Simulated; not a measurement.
# TaMnB4: from a guess to a relaxed structure, part 3 of 3

The task: take a trial cell of TaMnB4 to zero force and stress.

DFT PBE, scalar-relativistic, plane waves, PAW. Earlier steps stand in the parts before.

## 5. Variant: xc_grid 4, xc rpbe, ecutwfc left out

Input file input.yaml:

```yaml
crystal:
  lattice:
    - [0.0, 3.6393111445, 3.6393111445]
    - [3.6393111445, 0.0, 3.6393111445]
    - [3.6393111445, 3.6393111445, 0.0]
  atoms:
    - { symbol: Ta, position: [0.5, 0.5, 0.5] }
    - { symbol: Mn, position: [0.0, 0.0, 0.0], spin: 4.74 }
    - { symbol: B, position: [0.666842922, 0.666842922, 0.9994712341] }
    - { symbol: B, position: [0.666842922, 0.9994712341, 0.666842922] }
    - { symbol: B, position: [0.9994712341, 0.666842922, 0.666842922] }
    - { symbol: B, position: [0.666842922, 0.666842922, 0.666842922] }
basis:
  xc_grid: 4
kpoints:
  mp_grid: { grid: [10, 10, 10] }
hamiltonian:
  xc: rpbe
scf:
  occupations: { method: gaussian, width: 0.1 }
output:
  forces: true
  eigenvalues: true
  stress: true
magnetization:
  spin_polarized: true
```

Command:

```sh
$ dft run input.yaml --threads 1 --pin off --max-ram 2560MiB --backend cpu --events-out ev --progress --plain --runs-dir out
```

What it wrote:

```text
Warning: RAYON_NUM_THREADS=1 ignored (pool sized by the plan → 1); use --threads N
Engine: dft, x86_64-unknown-linux-gnu
Pseudopotentials: kind: paw
Pseudopotential: Ta, paw, valence charge 13, recommended cutoff 420 eV (normal), Ta.paw
Pseudopotential: Mn, paw, valence charge 15, recommended cutoff 420 eV (normal), Mn.paw
Pseudopotential: B, paw, valence charge 3, recommended cutoff 420 eV (normal), B.paw
Functional definition: RPBE
  parameter kappa = 0.804
  parameter beta = 0.06672455060314922
  exchange = rpbe_x(kappa = kappa, mu = beta*pi^2/3)
  correlation = pbe_c(beta = beta)
Crystal: 6 atoms, lattice volume = 96.402 Å³
Basis set: ecut = 420 eV, 1893 PW (Γ), exchange–correlation on 144×144×144 points (64 copies of the dense FFT grid, shifted against one another)
Bands: 29, of which v1, the nominal top of the filled ones, is band 20 counted from 1 (19 counted from 0)
Symmetry: 24 space group operations
Space group: F-43m (ITA 216), of the structure as read, at distance tolerance 4.6e-5 Å
Magnetic group: BNS 216.74 (UNI 1576), of the structure as read, at distance tolerance 4.6e-5 Å
k-points: 47 of 1000 (time reversal used)
Non-local potential: Ta, projectors of the file, l = 0: 3, l = 1: 2, l = 2: 2, l = 3: 1
Non-local potential: Mn, projectors of the file, l = 0: 3, l = 1: 2, l = 2: 3, l = 3: 1
Non-local potential: B, projectors of the file, l = 0: 2, l = 1: 2, l = 2: 1
PAW form: soft (Blöchl's): semilocal exchange-correlation on the pseudo side does not see the compensation charge
PAW frozen core: Ta, regenerated for the run's functional, and the local potential with it (the file was generated under x = pbe(κ = 0.804, μ = 0.2195149727645171), c = pbe(β = 0.06672455060314922))
PAW frozen core: Mn, regenerated for the run's functional, and the local potential with it (the file was generated under x = pbe(κ = 0.804, μ = 0.2195149727645171), c = pbe(β = 0.06672455060314922))
PAW frozen core: B, regenerated for the run's functional, and the local potential with it (the file was generated under x = pbe(κ = 0.804, μ = 0.2195149727645171), c = pbe(β = 0.06672455060314922))
PAW one-centre angular grid: Ta, 590 points (default); XC on 64 Gauss nodes
PAW one-centre angular grid: Mn, 590 points (default); XC on 64 Gauss nodes
PAW one-centre angular grid: B, 110 points (default); XC on 64 Gauss nodes
Initial density: superposition of atomic densities (chi_scale 0.1, normalization cell)
Starting moments: Σ|m| = 4.74 μB on 1 of 6 sites
Initial wavefunctions: pseudopotential atomic-orbital guess
Functional: x = rpbe, c = pbe(β = 0.06672455060314922)
SCF iter   1: F=—  HF=-14475.993189 eV  |F-HF|=—  |Δ(HF+E_count)|=         —  Δρ=5.14e-2 (↑4.92e-2 ↓5.14e-2)  dr2=2.28e1  dr2_m=2.35e-2  M=4.151 μB ∫|m|=4.874 μB  β_m=0.30  ethr=3.10e-3  ⟨swp⟩=5.9  Hψ=11917  notcnv=0
Mixer restart at iter 1: flushing history
preconditioner: auto → Kerker (q_TF=auto, 2.356 Å⁻¹)  [metal: Δε(μ)=0.006 eV  Ē_g=7.350 eV  σ=0.100 eV  W_gap=0.04  n_scr=14 (ndim 8)  ℏωp=18.5 eV  f_vac=0.017  D(μ)=5.72/eV (n_scr^D=58)]
spin=Collinear: Kerker preconditioning applied to the charge; magnetization (m = ρ↑ − ρ↓) channel mixes plain (no charge-response kernel on spin).
SCF iter   2: F=—  HF=-14472.870935 eV  |F-HF|=—  |Δ(HF+E_count)|=    3.12e0  Δρ=3.41e-2 (↑3.35e-2 ↓3.41e-2)  dr2=9.50e0  dr2_m=3.96e-2  M=4.282 μB ∫|m|=4.998 μB  β_m=0.54  ethr=3.10e-3  ⟨swp⟩=3.0  Hψ=5491  notcnv=0  defer=194
SCF iter   3: F=—  HF=-14470.640675 eV  |F-HF|=—  |Δ(HF+E_count)|=    2.23e0  Δρ=1.29e-2 (↑1.29e-2 ↓1.03e-2)  dr2=8.28e-1  dr2_m=4.65e-2  M=4.098 μB ∫|m|=5.008 μB  β_m=0.54  ethr=3.10e-3  ⟨swp⟩=3.0  Hψ=5772  notcnv=0  defer=186
SCF iter   4: F=—  HF=-14470.482422 eV  |F-HF|=—  |Δ(HF+E_count)|=   1.58e-1  Δρ=8.64e-3 (↑4.05e-3 ↓8.64e-3)  dr2=1.70e-1  dr2_m=1.61e-2  M=4.057 μB ∫|m|=4.965 μB  β_m=0.70  ethr=2.07e-3  ⟨swp⟩=2.0  Hψ=4066  notcnv=0  defer=216
SCF iter   5: F=—  HF=-14470.524621 eV  |F-HF|=—  |Δ(HF+E_count)|=   4.22e-2  Δρ=3.76e-3 (↑3.76e-3 ↓2.88e-3)  dr2=3.90e-2  dr2_m=5.46e-3  M=4.031 μB ∫|m|=4.922 μB  β_m=0.85  ethr=4.25e-4  ⟨swp⟩=2.5  Hψ=5009  notcnv=0  defer=216
SCF iter   6: F=—  HF=-14470.527368 eV  |F-HF|=—  |Δ(HF+E_count)|=   2.75e-3  Δρ=1.03e-3 (↑9.51e-4 ↓1.03e-3)  dr2=1.17e-2  dr2_m=4.02e-5  M=4.032 μB ∫|m|=4.909 μB  β_m=0.92  ethr=9.75e-5  ⟨swp⟩=2.3  Hψ=4568  notcnv=0  defer=216
SCF iter   7: F=—  HF=-14470.533804 eV  |F-HF|=—  |Δ(HF+E_count)|=   6.44e-3  Δρ=1.58e-3 (↑6.99e-4 ↓1.58e-3)  dr2=5.93e-3  dr2_m=2.44e-4  M=4.033 μB ∫|m|=4.922 μB  β_m=0.96  ethr=2.93e-5  ⟨swp⟩=2.0  Hψ=3984  notcnv=0  defer=216
SCF iter   8: F=—  HF=-14470.536525 eV  |F-HF|=—  |Δ(HF+E_count)|=   2.72e-3  Δρ=5.63e-4 (↑5.63e-4 ↓5.38e-4)  dr2=1.24e-3  dr2_m=5.19e-6  M=4.031 μB ∫|m|=4.924 μB  β_m=0.98  ethr=1.48e-5  ⟨swp⟩=2.0  Hψ=4471  notcnv=0  defer=216
SCF iter   9: F=—  HF=-14470.537616 eV  |F-HF|=—  |Δ(HF+E_count)|=   1.09e-3  Δρ=3.05e-4 (↑3.05e-4 ↓1.44e-4)  dr2=2.08e-4  dr2_m=8.42e-6  M=4.031 μB ∫|m|=4.922 μB  β_m=0.99  ethr=3.10e-6  ⟨swp⟩=2.0  Hψ=3695  notcnv=0  defer=216
SCF iter  10: F=—  HF=-14470.537930 eV  |F-HF|=—  |Δ(HF+E_count)|=   3.14e-4  Δρ=4.06e-5 (↑2.21e-5 ↓4.06e-5)  dr2=4.13e-6  dr2_m=2.11e-7  M=4.031 μB ∫|m|=4.922 μB  β_m=1.00  ethr=5.20e-7  ⟨swp⟩=2.1  Hψ=3781  notcnv=0  defer=216
SCF iter  11: F=—  HF=-14470.537932 eV  |F-HF|=—  |Δ(HF+E_count)|=   2.47e-6  Δρ=1.09e-5 (↑1.09e-5 ↓1.05e-5)  dr2=4.26e-7  dr2_m=3.42e-9  M=4.031 μB ∫|m|=4.922 μB  β_m=1.00  ethr=1.03e-8  ⟨swp⟩=2.5  Hψ=3967  notcnv=0  defer=216
SCF iter  12: F=—  HF=-14470.537937 eV  |F-HF|=—  |Δ(HF+E_count)|=   4.47e-6  Δρ=4.91e-6 (↑4.71e-6 ↓4.91e-6)  dr2=1.32e-7  dr2_m=7.88e-10  M=4.031 μB ∫|m|=4.922 μB  β_m=1.00  ethr=1.06e-9  ⟨swp⟩=2.7  Hψ=3984  notcnv=0  defer=216
SCF iter  13: F=-14470.537938 eV  HF=-14470.537938 eV  |F-HF|=4.98e-9  |Δ(HF+E_count)|=   9.77e-7  Δρ=1.60e-6 (↑8.69e-7 ↓1.60e-6)  dr2=6.10e-9  dr2_m=6.42e-10  M=4.031 μB ∫|m|=4.922 μB  ethr=2.50e-10  ⟨swp⟩=11.9  Hψ=13393  notcnv=0
SCF 1 converged in 13 iterations: F = -14470.537938 eV  dr2 = 6.10e-9
SCF converged after 13 iterations
Magnetization: 4.0306 μB (22.0153 up, 17.9847 down)
Absolute magnetization: 4.9221 μB (∫|ρ↑−ρ↓|, with the PAW one-centre terms)
Spin contamination: 0.5257 ħ² per cell (⟨S²⟩ above its minimum at these occupations)
Per-site moments (μB) at R_I (Å): [(-0.010229119239202956, 0.8676439652412031), (4.328670313230063, 1.2257379491048743), (-0.032601767501033434, 0.7061831488630392), (-0.032601767501033205, 0.7061831488630392), (-0.032601767501033226, 0.7061831488630392), (-0.03260176750103333, 0.7061831488630392)]
Free energy (F): -14470.537938 eV
Harris-Foulkes:  -14470.537938 eV  (|F-HF|=4.98e-9)
Internal energy: -14470.523875 eV  (E = F + TS)
E sigma→0 (E₀):  -14470.530906 eV
Entropy (-TS):   -0.014063 eV (-2.344 meV/atom)
Fermi energy:    7.125081 eV
--- Per-component energies (eV) ---
  E_band       = -591.693581
  E_kinetic    = 850.114700
  E_local      = -3935.172615  (includes V_loc(G=0)·N_el)
  E_nonlocal   = 317.951629
  E_hartree    = 1549.848103
  E_xc         = -452.342819
  E_vxc        = -489.264612  (∫ρ·V_xc dr)
  E_paw        = -10041.948610  (= ΣΔE_a)
  E_vpaw       = -435.022150  (= ΣTr[D̂ρ^β])
  E_aug_tail   = 0.000138  (compensation charges beyond the density's cutoff)
  E_ewald      = -2758.854586
  E_core_change = -0.119814  (= ΣΔE_core)
  E_smearing   = -0.014063  (= −TS)
  E_closure    = 0.000000  (closes the sum)
  Σ components = -14470.537938   (vs F -14470.537938, Δ=0.00e0)
--- Forces (eV/Å), atoms counted from 1 ---
  atom   1  Ta    -0.00000000     0.00000000     0.00000000
  atom   2  Mn     0.00000000    -0.00000000    -0.00000000
  atom   3  B      0.05608788     0.05608788    -0.05608788
  atom   4  B      0.05608788    -0.05608788     0.05608788
  atom   5  B     -0.05608788     0.05608788     0.05608788
  atom   6  B     -0.05608788    -0.05608788    -0.05608788
  max |Σ_I F_I| component: 8.19e-16 eV/Å
--- Stress (GPa, compression-positive) ---
        2.310484       0.000000       0.000000
        0.000000       2.310484      -0.000000
        0.000000      -0.000000       2.310484
  P = ⅓ Tr σ = 2.3105 GPa (23.105 kbar)
--- Band table (eV; the first three rows and the last of 94) ---
  k-point 0 ↑: bands = ["-74.8524", "-59.7509", "-43.5354", "-43.5354", "-43.5354", "-26.3802", "-26.3802", "-26.3802", "-5.6804", "1.7848", "1.8339", "1.8339", "1.8339", "3.8680", "3.8680", "4.6519", "4.6519", "4.6519", "6.2199", "6.2199", "6.2199", "6.5719", "6.5719", "9.4944", "10.4836", "10.4836", "10.4836", "12.2984", "12.2984"]
  k-point 1 ↑: bands = ["-74.8524", "-59.7509", "-43.5354", "-43.5354", "-43.5354", "-26.3804", "-26.3802", "-26.3802", "-5.6661", "1.4365", "1.8460", "1.8460", "2.2357", "3.8879", "3.8879", "4.6110", "4.6363", "4.6363", "6.0411", "6.0411", "6.0787", "6.7760", "6.7760", "9.2828", "10.3485", "10.3485", "10.8591", "12.1974", "12.1974"]
  k-point 2 ↑: bands = ["-74.8524", "-59.7509", "-43.5354", "-43.5354", "-43.5354", "-26.3809", "-26.3803", "-26.3803", "-5.6284", "1.1486", "1.8776", "1.8776", "2.6596", "3.9423", "3.9423", "4.4909", "4.5824", "4.5824", "5.7615", "5.8557", "5.8557", "7.0227", "7.0227", "9.0886", "10.0170", "10.0170", "11.2520", "12.0856", "12.0856"]
  k-point 46 ↓: bands = ["-70.2321", "-59.7612", "-38.9693", "-38.9693", "-38.9693", "-26.3933", "-26.3929", "-26.3926", "-5.5853", "0.8738", "1.4250", "1.9549", "4.2545", "4.7913", "5.1908", "5.3966", "6.4765", "7.1625", "7.3297", "7.8406", "8.6261", "8.6761", "9.0611", "9.0827", "9.2834", "10.3801", "10.7398", "11.9349", "12.5228"]
```

Run time: 22 s. Hardware: 1 thread of Intel Xeon 6975P-C (Granite Rapids), shared host; peak memory 0.64 GiB.

```
    run     ending   energy change  pressure (GPa)  gap (eV)  abs. moment (μB)  force (eV/Å)  cycles  time
 step 4  converged               -             0.0      0.00              4.87          0.00       -  91 s
variant  converged  not comparable             2.3      0.00              4.92          0.10      13  22 s
```

After a change of functional the difference of the totals has no physical meaning; the pressure goes from 0.0 to 2.3 GPa, the absolute moment goes from 4.87 to 4.92 μB and the largest force goes from 0.00 to 0.10 eV/Å. The numerical grids changed too.

## 6. Results

What follows sums up all 3 parts. Changes of volume or cell count from the first structure of part 1.

| quantity | value |
| --- | --- |
| symmetry at the end (tolerance 0.05 Å) | space group F-43m (No. 216) |
| conventional cell | a = 7.279 Å, b = 7.279 Å, c = 7.279 Å, α = 90.00°, β = 90.00°, γ = 90.00° |
| volume | 16.07 Å³/atom |
| energy over the elements | +1.07 eV/atom |
| gap on the mesh | none (metal) |
| total moment | 4.02 μB/cell |

In words: The space group F-43m (No. 216) is kept, and the volume per atom grows by 70.9 % from the first guess. With a positive formation energy it can't be a ground state. No finished test with a distortion of lower symmetry is shown, so the end may be a saddle point. The runs treat Ta without spin-orbit coupling. Where forces pass 15 eV/Å atoms stand far too close, the PAW spheres overlap strongly and those numbers are rough. Other magnetic orders were not searched.
